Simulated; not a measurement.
# TePdSe (P3m1): single point with PBE0

Aim: the single point of TePdSe with PBE0.

All numbers are computed with an electronic-structure code; they aren't measurements. Logs are shortened: lines on timing, memory, paths and dates and some standing lists are left out, and cuts for length are marked.

**1. Starting point**

Symmetry: P3m1, No. 156, trigonal system. The conventional cell has a = 3.927 Å, b = 3.927 Å, c = 5.029 Å, α = 90.00°, β = 90.00°, γ = 120.00°. Around Te (site symmetry 3m) lie 3 Pd at 2.66 Å. Around Pd (site symmetry 3m) lie 3 Se at 2.60 Å and 3 Te at 2.66 Å. Around Se (site symmetry 3m) lie 3 Pd at 2.60 Å.

The cell comes from a database or a generator and needn't be the stable form of this composition.

**2. Single point, PBE0**

Contents of input:

```
crystal:
  lattice:
    - [3.9274424298, 0.0, 0.0]
    - [-1.9637212149, 3.4012649161, 0.0]
    - [0.0, 0.0, 5.02889425]
  atoms:
    - { symbol: Te, position: [0.0, 0.0, 0.73054879] }
    - { symbol: Pd, position: [0.3333333333, 0.6666666667, 0.00891063] }
    - { symbol: Se, position: [0.6666666667, 0.3333333333, 0.26054058] }
hamiltonian:
  xc: pbe0
  pseudopotentials: { kind: paw }
kpoints:
  mp_grid: { grid: [6, 6, 4] }
scf:
  occupations: { method: fermi_dirac, width: 0.05 }
output:
  forces: true
  stress: true
  eigenvalues: true
```

Potentials or basis: built-in PAW.

The log of the run:

```text
Warning: output.stress: scf.convergence.dr2_threshold = 1e-7 eV (the SCF's general default) is looser than the 3e-10 eV advised for a printed stress (1e-10 eV for each atom of the cell: 3). What an SCF threshold leaves in a stress goes as its square root, and in the free energy as the threshold itself, and one threshold admits the most on a small cell: of the crystals measured, under no hybrid functional and no lock of the moments, on runs that ended without the residual-converged pass, on stresses that held no estimate of that error, the worst erred by over 100 MPa in a component at 1e-7 eV an atom and by under 5 at 1e-10. Set scf.convergence.dr2_threshold to 3e-10 eV or tighter. The threshold is an SCF's pass mark: one that does not reach it within its budget of iterations ends unconverged, or closes short of it on a stop that the run arms, and scf.convergence.dr2_threshold's page says what that costs each kind of run
Warning: output.stress: scf.exx.energy_threshold = 1e-6 eV is looser than the 3e-8 eV advised for a stress under a hybrid functional (1e-8 eV for each atom of the cell: 3). Every SCF of the exchange loop can meet its threshold on dr2 while the loop round them stops early: no threshold on dr2 bounds what that leaves in the stress. Set scf.exx.energy_threshold to 3e-8 eV or tighter. The threshold is the loop's pass mark: a loop that does not reach it within its budget of cycles ends unconverged, and scf.exx.energy_threshold's page has the law
GPUs: using 1 of 1 available (devices: 1).
Engine: dft, x86_64-unknown-linux-gnu
Pseudopotentials: kind: paw
Pseudopotential: Te, paw, valence charge 16, recommended cutoff 420 eV (normal), Te.paw
Pseudopotential: Pd, paw, valence charge 18, recommended cutoff 420 eV (normal), Pd.paw
Pseudopotential: Se, paw, valence charge 16, recommended cutoff 420 eV (normal), Se.paw
Functional definition: PBE0
  parameter a = 0.25
  parameter kappa = 0.804
  parameter beta = 0.06672455060314922
  exchange = (1 - a)*pbe_x(kappa = kappa, mu = beta*pi^2/3) + a*exact_x
  correlation = pbe_c(beta = beta)
device memory: the entry about to start is reckoned to put 0.8 GiB on a device that reports 50.2 GiB free (of which the cap on the GPU budget leaves the run 18.0 GiB)
GPU FFT provider: cuFFT
GPU libraries: cuBLAS 13.8.2, cuFFT 12.4.0, cuSOLVER 12.3.4
Crystal: 3 atoms, lattice volume = 67.177 Å³
Basis set: ecut = 420 eV, 1325 PW (Γ), exchange–correlation on 54×54×72 points (8 copies of the dense FFT grid, shifted against one another)
Bands: 30, of which v1, the nominal top of the filled ones, is band 25 counted from 1 (24 counted from 0)
Symmetry: 6 space group operations
Space group: P3m1 (ITA 156), of the structure as read, at distance tolerance 4.1e-5 Å
k-points: 24 of 144 (time reversal used)
Non-local potential: Te, projectors of the file, l = 0: 2, l = 1: 2, l = 2: 2, l = 3: 2
Non-local potential: Pd, projectors of the file, l = 0: 2, l = 1: 2, l = 2: 2, l = 3: 1
Non-local potential: Se, projectors of the file, l = 0: 2, l = 1: 2, l = 2: 3, l = 3: 1
PAW form: soft (Blöchl's): semilocal exchange-correlation on the pseudo side does not see the compensation charge
PAW frozen core: Te, regenerated for the run's functional, and the local potential with it (the file was generated under x = pbe(κ = 0.804, μ = 0.2195149727645171), c = pbe(β = 0.06672455060314922))
PAW frozen core: Pd, regenerated for the run's functional, and the local potential with it (the file was generated under x = pbe(κ = 0.804, μ = 0.2195149727645171), c = pbe(β = 0.06672455060314922))
PAW frozen core: Se, regenerated for the run's functional, and the local potential with it (the file was generated under x = pbe(κ = 0.804, μ = 0.2195149727645171), c = pbe(β = 0.06672455060314922))
PAW one-centre angular grid: Te, 590 points (default); XC on 64 Gauss nodes
PAW one-centre angular grid: Pd, 590 points (default); XC on 64 Gauss nodes
PAW one-centre angular grid: Se, 590 points (default); XC on 64 Gauss nodes
Initial density: superposition of atomic densities (neutral atoms: chi_scale 0, normalization atom), corrected by the library's trained network
[... 124 lines left out ...]
hybrid outer 6: dexx = +6.861e-11 eV, tail = 6.27e-11 eV, Δε = 1.62e-5 eV (about 4.49e-6 eV left of the loop's levels), ΔF = 9.90e-5 eV/Å (tail 5.80e-5)
hybrid SCF converged: 6 outer / 40 inner (+10 warm-up), last move |dexx| = 6.86e-11 eV, tail = 6.27e-11 eV
Stability not checked: this state was not tested for a lower state beside it, because the functional holds exact exchange (a hybrid, or Hartree-Fock), whose exchange loop this test does not read (fock_operator; see scf.lower_state_search)
Free energy (F): -19429.534144 eV
Frozen-core exchange: fock
Harris-Foulkes:  -19429.534144 eV  (|F-HF|=1.46e-11)
Internal energy: -19429.532039 eV  (E = F + TS)
E sigma→0 (E₀):  -19429.533091 eV
Entropy (-TS):   -0.002105 eV (-0.702 meV/atom)
Fermi energy:    12.358031 eV
--- Per-component energies (eV) ---
  E_band       = -969.671601
  E_kinetic    = 811.010071
  E_local      = -5851.116518  (includes V_loc(G=0)·N_el)
  E_nonlocal   = -690.353504
  E_hartree    = 2907.386983
  E_xc         = -306.436599
  E_vxc        = -319.837672  (∫ρ·V_xc dr)
  E_exx        = -204.595782  (= α·E_x^exact, valence–valence)
  E_paw        = -10215.554005  (= ΣΔE_a)
  E_vpaw       = -324.955611  (= ΣTr[D̂ρ^β])
  E_aug_tail   = -0.000637  (compensation charges beyond the density's cutoff)
  E_ewald      = -5878.048567
  E_core_change = -1.823481  (= ΣΔE_core)
  E_smearing   = -0.002105  (= −TS)
  E_closure    = -0.000000  (closes the sum)
  Σ components = -19429.534144   (vs F -19429.534144, Δ=0.00e0)
--- Forces (eV/Å), atoms counted from 1 ---
  atom   1  Te     0.00000000     0.00000000     0.25740802
  atom   2  Pd    -0.00000000    -0.00000000    -0.00600748
  atom   3  Se    -0.00000000     0.00000000    -0.25141729
  max |Σ_I F_I| component: 1.67e-5 eV/Å
--- Stress (GPa, compression-positive) ---
       -2.100920       0.000000      -0.000000
        0.000000      -2.100920      -0.000000
       -0.000000      -0.000000      -1.690087
  P = ⅓ Tr σ = -1.9640 GPa (-19.640 kbar)
--- Band table (eV; the first three rows and the last of 24) ---
  k-point 0: bands = ["-78.2969", "-42.6836", "-42.6836", "-42.6094", "-40.3460", "-40.3365", "-40.3365", "-40.3019", "-40.3019", "-28.3823", "-28.3823", "-28.3797", "-28.3725", "-28.3725", "-4.0369", "-0.4301", "4.7193", "5.7559", "5.7559", "7.3425", "7.3425", "8.6742", "11.3962", "11.3962", "13.4972", "13.4972", "14.2337", "16.4163", "18.5819", "20.3920"]
  k-point 1: bands = ["-78.2969", "-42.6838", "-42.6838", "-42.6098", "-40.3461", "-40.3365", "-40.3365", "-40.3019", "-40.3019", "-28.3823", "-28.3823", "-28.3798", "-28.3725", "-28.3725", "-3.7563", "-1.1758", "5.6580", "5.8128", "5.8128", "7.3189", "7.3189", "8.8207", "10.9378", "10.9378", "12.7424", "14.1857", "14.1857", "17.1366", "19.4948", "19.9535"]
  k-point 2: bands = ["-78.2969", "-42.6839", "-42.6839", "-42.6097", "-40.3461", "-40.3364", "-40.3364", "-40.3019", "-40.3019", "-28.3822", "-28.3822", "-28.3795", "-28.3725", "-28.3725", "-3.2835", "-2.0088", "5.8723", "5.8723", "6.6258", "7.2968", "7.2968", "9.4041", "10.5946", "10.5946", "10.6143", "14.8036", "14.8036", "18.2944", "19.5211", "19.5211"]
  k-point 23: bands = ["-78.2968", "-42.6846", "-42.6842", "-42.6083", "-40.3461", "-40.3369", "-40.3361", "-40.3021", "-40.3019", "-28.3830", "-28.3824", "-28.3761", "-28.3699", "-28.3695", "-2.5309", "-0.7259", "5.1963", "5.4494", "6.7873", "7.3162", "7.3759", "7.4675", "7.6173", "8.3672", "8.4545", "14.9858", "15.5354", "20.3139", "20.4065", "21.3984"]
```

It took 39 s on 1 × NVIDIA H100 80GB HBM3 with 2 threads of AMD EPYC 7R13 (Zen 3), shared host; peak memory 3.2 GiB.

What came out:

- Free energy: -19429.5341 eV
- Pressure: -2.0 GPa
- Largest force: 0.257 eV/Å
- Band gap on the k mesh: none (metal or under the smearing width)

Forces on the atoms (eV/Å):
```
Te   0.000  0.000  0.257
Pd   0.000  0.000 -0.006
Se   0.000  0.000 -0.251
```

Levels at points of the mesh, in eV from the Fermi level:
```csv
k point,band 23,band 24,band 25,band 26,band 27,band 28
"(0.00, 0.00, 0.00)",-0.96,-0.96,1.14,1.14,1.88,4.06
"(0.00, 0.00, -0.50)",-1.76,-1.76,-1.74,2.45,2.45,5.94
"(0.00, -0.50, 0.00)",-4.06,-3.92,-3.42,0.51,2.83,5.23
"(0.00, -0.50, -0.50)",-4.28,-2.72,-1.03,0.56,1.79,5.83
```

Caveat: the PAW data sets come from PBE, with cores solved anew for the run's functional, which leaves a small shift of forces and pressure; the thresholds are loose for stress. The run has no spin-orbit coupling, so splittings on Te are missing.
